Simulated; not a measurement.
# InGa₃N₄: a line through a two-coordinate scan, part 2 of 2


DFT PBEsol, scalar-relativistic, plane waves, PAW. The steps go on from the part before.

## Step 9: The run at (0.192 Å, 0.000 Å)

Contents of input.yaml:

```yaml
crystal:
  lattice:
    - [3.2642268246, 0.0, 0.0]
    - [-1.6321134123, 2.8269033538, 0.0]
    - [0.0, 0.0, 10.7145263962]
  atoms:
    - { symbol: In, position: [0.0, 0.0, 0.9978541489] }
    - { symbol: Ga, position: [0.6666666667, 0.3333333333, 0.2593606317] }
    - { symbol: Ga, position: [0.6666666667, 0.3333333333, 0.7380102985] }
    - { symbol: Ga, position: [0.0, 0.0, 0.4985443663] }
    - { symbol: "N", position: [0.7322712295, 0.3813592065, 0.0798560075] }
    - { symbol: "N", position: [0.6666666667, 0.3333333333, 0.5561033219] }
    - { symbol: "N", position: [0.0, 0.0, 0.3167123545] }
    - { symbol: "N", position: [0.0, 0.0, 0.7953598706] }
basis:
  ecutwfc: 420
kpoints:
  mp_grid: { grid: [9, 9, 4] }
hamiltonian:
  xc: pbesol
  pseudopotentials: { kind: paw, paw: { folder: soft_1 } }
scf:
  occupations: { method: gaussian, width: 0.05 }
output:
  forces: true
  stress: true
  eigenvalues: true
```

Started as:

```bash
dft run input.yaml --threads 4 --pin off --max-ram 8192MiB --backend cpu --events-out ev --progress --plain --runs-dir out
```

Standard output, cut to the lines that bear on the results:

```text
Warning: <dir> the record states the generating functional pbe (its physics header spells it `PBE`), which answers neither for hamiltonian.xc's functional nor for the pbesol family's — results may be inconsistent (PPs are generated against a specific XC)
[...]
Warning: RAYON_NUM_THREADS=4 ignored (pool sized by the plan → 4); use --threads N
[...]
Pseudopotentials: kind: paw
Pseudopotential: In, paw, valence charge 13, recommended cutoff 420 eV (normal), <dir>
Pseudopotential: Ga, paw, valence charge 13, recommended cutoff 420 eV (normal), <dir>
Pseudopotential: N, paw, valence charge 5, recommended cutoff 420 eV (normal), <dir>
Functional definition: PBEsol
[...]
Crystal: 8 atoms, lattice volume = 98.870 Å³
Basis set: ecut = 420 eV, 1955 PW (Γ), exchange–correlation on 48×48×144 points (8 copies of the dense FFT grid, shifted against one another)
Bands: 44, of which v1, the nominal top of the filled ones, is band 36 counted from 1 (35 counted from 0)
Symmetry: 1 space group operations
[...]
SCF iter  10: F=-18271.801646 eV  HF=-18271.801646 eV  |F-HF|=9.42e-9  |Δ(HF+E_count)|=   9.04e-8  Δρ=3.51e-6  dr2=1.09e-8  ethr=1.39e-10  ⟨swp⟩=10.6  Hψ=31022  notcnv=0
[...]
SCF converged after 10 iterations
Free energy (F): -18271.801646 eV
[...]
E sigma→0 (E₀):  -18271.801646 eV
Fermi energy:    10.304896 eV
[...]
--- Forces (eV/Å), atoms counted from 1 ---
  atom   1  In     0.95262360     1.77924479    -0.51084044
  atom   2  Ga     0.09974052     0.10340474    -0.10123041
  atom   3  Ga     0.00394051     0.00256168     0.00531330
  atom   4  Ga     0.01002241     0.01185268     0.00829921
  atom   5  N     -1.12382368    -1.97606804     0.61864980
  atom   6  N      0.00015549     0.00136053    -0.00717260
  atom   7  N      0.03257850     0.04527358    -0.00152471
  atom   8  N      0.02475517     0.03236148    -0.01149031
[...]
--- Stress (GPa, compression-positive) ---
       -2.198327      -2.810182      -1.007093
       -2.810182       4.085155      -2.134745
       -1.007093      -2.134745       0.472778
  P = ⅓ Tr σ = 0.7865 GPa (7.865 kbar)
--- Band table (eV; the first three rows and the last of 163) ---
[...]
```

It took 6.5 s on 4 threads of AMD EPYC 9R45 (Zen 5), shared host; peak memory 0.83 GiB.

On the map this point reads 0.22 eV.

## Step 10: Grid point (0.192 Å, 0.096 Å)

input.yaml: that of step 9 with these lines changed.

```diff
@@ -10,3 +10,3 @@
     - { symbol: Ga, position: [0.0, 0.0, 0.4985443663] }
-    - { symbol: "N", position: [0.7322712295, 0.3813592065, 0.0798560075] }
+    - { symbol: "N", position: [0.7322712295, 0.3813592065, 0.0888158062] }
     - { symbol: "N", position: [0.6666666667, 0.3333333333, 0.5561033219] }
```

Started as:

```bash
dft run input.yaml --threads 4 --pin off --max-ram 8192MiB --backend cpu --events-out ev --progress --plain --runs-dir out
```

Standard output, cut to the lines that bear on the results:

```text
Warning: <dir> the record states the generating functional pbe (its physics header spells it `PBE`), which answers neither for hamiltonian.xc's functional nor for the pbesol family's — results may be inconsistent (PPs are generated against a specific XC)
[...]
Warning: RAYON_NUM_THREADS=4 ignored (pool sized by the plan → 4); use --threads N
[...]
[... 5 set-up lines as earlier in the session ...]
[...]
Crystal: 8 atoms, lattice volume = 98.870 Å³
Basis set: ecut = 420 eV, 1955 PW (Γ), exchange–correlation on 48×48×144 points (8 copies of the dense FFT grid, shifted against one another)
Bands: 44, of which v1, the nominal top of the filled ones, is band 36 counted from 1 (35 counted from 0)
[... 1 set-up line as earlier in the session ...]
[...]
SCF iter  10: F=-18271.749731 eV  HF=-18271.749731 eV  |F-HF|=1.06e-8  |Δ(HF+E_count)|=   3.15e-8  Δρ=3.50e-6  dr2=1.09e-8  ethr=1.39e-10  ⟨swp⟩=10.4  Hψ=30621  notcnv=0
[...]
SCF converged after 10 iterations
Free energy (F): -18271.749731 eV
[...]
E sigma→0 (E₀):  -18271.749731 eV
Fermi energy:    10.258300 eV
[...]
--- Forces (eV/Å), atoms counted from 1 ---
  atom   1  In     0.73133036     1.36068267     0.34686534
  atom   2  Ga    -0.00084551     0.00392174     1.16634942
  atom   3  Ga     0.00314967     0.00187413    -0.16036462
  atom   4  Ga     0.01025975     0.01204642    -0.21444535
  atom   5  N     -0.80464693    -1.46036561    -1.81955234
  atom   6  N      0.00011343     0.00126478     0.20829791
  atom   7  N      0.03899818     0.05333140     0.29853531
  atom   8  N      0.02163422     0.02723691     0.17431377
[...]
--- Stress (GPa, compression-positive) ---
       -3.148421      -2.125457      -1.082012
       -2.125457       1.627991      -2.010158
       -1.082012      -2.010158       2.923657
  P = ⅓ Tr σ = 0.4677 GPa (4.677 kbar)
--- Band table (eV; the first three rows and the last of 163) ---
[...]
```

Wall time 6.5 s (4 threads of AMD EPYC 9R45 (Zen 5), shared host); peak memory 0.83 GiB.

That is 0.28 eV from the zero.

## Step 11: Point (0.192 Å, 0.192 Å)

input.yaml: that of step 10 with these lines changed.

```diff
@@ -10,3 +10,3 @@
     - { symbol: Ga, position: [0.0, 0.0, 0.4985443663] }
-    - { symbol: "N", position: [0.7322712295, 0.3813592065, 0.0888158062] }
+    - { symbol: "N", position: [0.7322712295, 0.3813592065, 0.097775605] }
     - { symbol: "N", position: [0.6666666667, 0.3333333333, 0.5561033219] }
```

Started as:

```bash
dft run input.yaml --threads 4 --pin off --max-ram 8192MiB --backend cpu --events-out ev --progress --plain --runs-dir out
```

Standard output, cut to the lines that bear on the results:

```text
Warning: <dir> the record states the generating functional pbe (its physics header spells it `PBE`), which answers neither for hamiltonian.xc's functional nor for the pbesol family's — results may be inconsistent (PPs are generated against a specific XC)
[...]
Warning: RAYON_NUM_THREADS=4 ignored (pool sized by the plan → 4); use --threads N
[...]
[... 5 set-up lines as earlier in the session ...]
[...]
Crystal: 8 atoms, lattice volume = 98.870 Å³
Basis set: ecut = 420 eV, 1955 PW (Γ), exchange–correlation on 48×48×144 points (8 copies of the dense FFT grid, shifted against one another)
Bands: 44, of which v1, the nominal top of the filled ones, is band 36 counted from 1 (35 counted from 0)
[... 1 set-up line as earlier in the session ...]
[...]
SCF iter  10: F=-18271.425305 eV  HF=-18271.425305 eV  |F-HF|=9.94e-9  |Δ(HF+E_count)|=   5.06e-8  Δρ=3.47e-6  dr2=1.08e-8  ethr=1.39e-10  ⟨swp⟩=9.8  Hψ=29903  notcnv=0
[...]
SCF converged after 10 iterations
Free energy (F): -18271.425305 eV
[...]
E sigma→0 (E₀):  -18271.425305 eV
Fermi energy:    10.227493 eV
[...]
--- Forces (eV/Å), atoms counted from 1 ---
  atom   1  In     0.53665709     1.00258226     1.19627783
  atom   2  Ga    -0.18378015    -0.17769733     3.27558142
  atom   3  Ga     0.00224942     0.00106100    -0.31138398
  atom   4  Ga     0.01005766     0.01162292    -0.41861633
  atom   5  N     -0.43101572    -0.92318571    -5.10491137
  atom   6  N      0.00007840     0.00112527     0.40726802
  atom   7  N      0.04698985     0.06253277     0.62564186
  atom   8  N      0.01875703     0.02195175     0.33014300
[...]
--- Stress (GPa, compression-positive) ---
       -3.781779      -1.537959      -1.333826
       -1.537959      -0.247893      -2.060104
       -1.333826      -2.060104       7.306528
  P = ⅓ Tr σ = 1.0923 GPa (10.923 kbar)
--- Band table (eV; the first three rows and the last of 163) ---
[...]
```

It took 6 s on 4 threads of AMD EPYC 9R45 (Zen 5), shared host; peak memory 0.82 GiB.

On the map this point reads 0.60 eV.

## Step 12: The run at (0.192 Å, 0.288 Å)

input.yaml: that of step 11 with these lines changed.

```diff
@@ -10,3 +10,3 @@
     - { symbol: Ga, position: [0.0, 0.0, 0.4985443663] }
-    - { symbol: "N", position: [0.7322712295, 0.3813592065, 0.097775605] }
+    - { symbol: "N", position: [0.7322712295, 0.3813592065, 0.1067354037] }
     - { symbol: "N", position: [0.6666666667, 0.3333333333, 0.5561033219] }
```

Started as:

```bash
dft run input.yaml --threads 4 --pin off --max-ram 8192MiB --backend cpu --events-out ev --progress --plain --runs-dir out
```

Standard output, cut to the lines that bear on the results:

```text
[...]
SCF converged after 10 iterations
Free energy (F): -18270.731665 eV
[...]
E sigma→0 (E₀):  -18270.731636 eV
Entropy (-TS):   -0.000058 eV (-0.007 meV/atom)
Fermi energy:    10.222791 eV
[...]
--- Forces (eV/Å), atoms counted from 1 ---
  atom   1  In     0.37077677     0.70541885     1.97106745
  atom   2  Ga    -0.49891701    -0.49109018     6.63237725
  atom   3  Ga     0.00121058     0.00007166    -0.43661528
  atom   4  Ga     0.00914879     0.01016285    -0.58781090
  atom   5  N      0.04414250    -0.31497976    -9.58081576
  atom   6  N     -0.00000968     0.00086468     0.57640778
  atom   7  N      0.05740866     0.07300396     0.98008455
  atom   8  N      0.01623540     0.01654353     0.44528346
[...]
--- Stress (GPa, compression-positive) ---
       -4.098142      -1.040095      -1.873589
       -1.040095      -1.542726      -2.410314
       -1.873589      -2.410314      14.517217
  P = ⅓ Tr σ = 2.9588 GPa (29.588 kbar)
--- Band table (eV; the first three rows and the last of 163) ---
[...]
```

Run time: 6.2 s. Hardware: 4 threads of AMD EPYC 9R45 (Zen 5), shared host; peak memory 0.83 GiB.

Energy on the map's scale: 1.29 eV.

## Step 13: The run at (0.192 Å, 0.384 Å)

input.yaml: that of step 12 with these lines changed.

```diff
@@ -10,3 +10,3 @@
     - { symbol: Ga, position: [0.0, 0.0, 0.4985443663] }
-    - { symbol: "N", position: [0.7322712295, 0.3813592065, 0.1067354037] }
+    - { symbol: "N", position: [0.7322712295, 0.3813592065, 0.1156952024] }
     - { symbol: "N", position: [0.6666666667, 0.3333333333, 0.5561033219] }
```

Started as:

```bash
dft run input.yaml --threads 4 --pin off --max-ram 8192MiB --backend cpu --events-out ev --progress --plain --runs-dir out
```

Standard output, cut to the lines that bear on the results:

```text
Warning: <dir> the record states the generating functional pbe (its physics header spells it `PBE`), which answers neither for hamiltonian.xc's functional nor for the pbesol family's — results may be inconsistent (PPs are generated against a specific XC)
[...]
Warning: RAYON_NUM_THREADS=4 ignored (pool sized by the plan → 4); use --threads N
[...]
[... 5 set-up lines as earlier in the session ...]
[...]
Crystal: 8 atoms, lattice volume = 98.870 Å³
Basis set: ecut = 420 eV, 1955 PW (Γ), exchange–correlation on 48×48×144 points (8 copies of the dense FFT grid, shifted against one another)
Bands: 44, of which v1, the nominal top of the filled ones, is band 36 counted from 1 (35 counted from 0)
[... 1 set-up line as earlier in the session ...]
[...]
SCF iter  10: F=-18269.530743 eV  HF=-18269.530743 eV  |F-HF|=4.22e-9  |Δ(HF+E_count)|=   1.24e-7  Δρ=3.61e-6  dr2=1.35e-8  ethr=1.39e-10  ⟨swp⟩=10.2  Hψ=30454  notcnv=0
[...]
SCF converged after 10 iterations
Free energy (F): -18269.530743 eV
[...]
E sigma→0 (E₀):  -18269.530572 eV
Entropy (-TS):   -0.000342 eV (-0.043 meV/atom)
Fermi energy:    10.298020 eV
[...]
--- Forces (eV/Å), atoms counted from 1 ---
  atom   1  In     0.23435894     0.46559616     2.60502733
  atom   2  Ga    -1.02739041    -1.01615522    11.84589951
  atom   3  Ga     0.00001175    -0.00118396    -0.52084599
  atom   4  Ga     0.00715509     0.00718162    -0.69563992
  atom   5  N      0.70025708     0.44730736   -15.80030084
  atom   6  N      0.00038554     0.00086220     0.69621961
  atom   7  N      0.07082291     0.08460820     1.36152765
  atom   8  N      0.01439505     0.01177913     0.50809846
[...]
--- Stress (GPa, compression-positive) ---
       -4.109771      -0.600594      -2.855740
       -0.600594      -2.292801      -3.225097
       -2.855740      -3.225097      25.788584
  P = ⅓ Tr σ = 6.4620 GPa (64.620 kbar)
--- Band table (eV; the first three rows and the last of 163) ---
[...]
```

Run time: 6.3 s. Hardware: 4 threads of AMD EPYC 9R45 (Zen 5), shared host; peak memory 0.82 GiB.

Energy on the map's scale: 2.50 eV.

## Step 14: Grid point (0.192 Å, 0.480 Å)

input.yaml: that of step 13 with these lines changed.

```diff
@@ -10,3 +10,3 @@
     - { symbol: Ga, position: [0.0, 0.0, 0.4985443663] }
-    - { symbol: "N", position: [0.7322712295, 0.3813592065, 0.1156952024] }
+    - { symbol: "N", position: [0.7322712295, 0.3813592065, 0.1246550012] }
     - { symbol: "N", position: [0.6666666667, 0.3333333333, 0.5561033219] }
```

Started as:

```bash
dft run input.yaml --threads 4 --pin off --max-ram 8192MiB --backend cpu --events-out ev --progress --plain --runs-dir out
```

Standard output, cut to the lines that bear on the results:

```text
Warning: <dir> the record states the generating functional pbe (its physics header spells it `PBE`), which answers neither for hamiltonian.xc's functional nor for the pbesol family's — results may be inconsistent (PPs are generated against a specific XC)
[...]
Warning: RAYON_NUM_THREADS=4 ignored (pool sized by the plan → 4); use --threads N
[...]
[... 5 set-up lines as earlier in the session ...]
[...]
Crystal: 8 atoms, lattice volume = 98.870 Å³
Basis set: ecut = 420 eV, 1955 PW (Γ), exchange–correlation on 48×48×144 points (8 copies of the dense FFT grid, shifted against one another)
Bands: 44, of which v1, the nominal top of the filled ones, is band 36 counted from 1 (35 counted from 0)
[... 1 set-up line as earlier in the session ...]
[...]
SCF iter  10: F=-18267.608628 eV  HF=-18267.608628 eV  |F-HF|=7.13e-10  |Δ(HF+E_count)|=   1.15e-7  Δρ=3.64e-6  dr2=1.25e-8  ethr=1.39e-10  ⟨swp⟩=10.4  Hψ=30782  notcnv=0
[...]
SCF converged after 10 iterations
Free energy (F): -18267.608628 eV
[...]
E sigma→0 (E₀):  -18267.608463 eV
Entropy (-TS):   -0.000331 eV (-0.041 meV/atom)
Fermi energy:    10.407704 eV
[...]
--- Forces (eV/Å), atoms counted from 1 ---
  atom   1  In     0.12481420     0.27765535     3.07334844
  atom   2  Ga    -1.91398795    -1.89701237    20.02512495
  atom   3  Ga    -0.00116560    -0.00256204    -0.56453250
  atom   4  Ga     0.00384888     0.00214310    -0.75130035
  atom   5  N      1.68733923     1.51846710   -24.83905873
  atom   6  N      0.00082336     0.00082821     0.77214259
  atom   7  N      0.08501442     0.09292402     1.77406343
  atom   8  N      0.01330977     0.00755213     0.51019072
[...]
--- Stress (GPa, compression-positive) ---
       -3.849609      -0.182015      -4.543362
       -0.182015      -2.565076      -4.777771
       -4.543362      -4.777771      42.914441
  P = ⅓ Tr σ = 12.1666 GPa (121.666 kbar)
--- Band table (eV; the first three rows and the last of 163) ---
[...]
```

Run time: 6.2 s. Hardware: 4 threads of AMD EPYC 9R45 (Zen 5), shared host; peak memory 0.83 GiB.

On the map this point reads 4.42 eV.

## Step 15: The line in numbers

This closing draws on all 2 parts.

| shift of N5 along [0 0 1] (Å) | step | energy (eV) | slope (eV per Å) | pressure (GPa) | band gap on the k-mesh (eV) | largest force on an atom (eV/Å) |
| --- | --- | --- | --- | --- | --- | --- |
| −0.480 | 3 | 2.06 | −5.3 | 9.0 | 0.13 | 7.4 |
| −0.384 | 4 | 1.56 | −5.2 | 7.1 | 0.33 | 6.9 |
| −0.288 | 6 | 1.08 | −4.6 | 5.1 | 0.50 | 6.2 |
| −0.192 | 7 | 0.68 | −3.7 | 3.3 | 0.61 | 5.1 |
| −0.096 | 8 | 0.38 | −2.4 | 1.8 | 0.64 | 3.8 |
| 0.000 | 9 | 0.22 | −0.6 | 0.8 | 0.60 | 2.4 |
| 0.096 | 10 | 0.28 | 1.8 | 0.5 | 0.49 | 2.5 |
| 0.192 | 11 | 0.60 | 5.1 | 1.1 | 0.33 | 5.2 |
| 0.288 | 12 | 1.29 | 9.6 | 3.0 | 0.13 | 9.6 |
| 0.384 | 13 | 2.50 | 15.8 | 6.5 | 0.00 | 15.8 |
| 0.480 | 14 | 4.42 | 24.8 | 12.2 | 0.00 | 24.9 |

Energies count from the relaxed crystal. Slopes come from the forces (and the stress, where the cell changes), not from differences of energies.

| run | outcome |
| --- | --- |
| step 5, run with xc_grid 2, dispersion d4, ecutwfc left out (against step 4) | -215.8 meV/atom; the pressure goes from 7.1 to 4.2 GPa; the largest force goes from 6.95 to 6.92 eV/Å |

**Reading.** The lowest point of the line is at 0.000 Å, 0.22 eV from the zero. Energies and slopes round the minimum, fitted together, put the minimum at 0.0274 Å, with a curvature of about 24 eV per Å². The highest point computed, at 0.480 Å, lies 4.19 eV above the lowest. The gap on the mesh reads zero on part of the line; semilocal functionals close small gaps early. This is one cut through a surface in two coordinates; the map's lowest point lies off it. The host is rigid and the atom is kept to this plane, so wells and barriers of the map are not those of diffusion. The gap on the mesh closes on part of the grid. Spin polarisation is off in the runs that give these values; a magnetic solution could lie lower. Where forces pass 15 eV/Å atoms stand far too close, the PAW spheres overlap strongly and those numbers are rough.

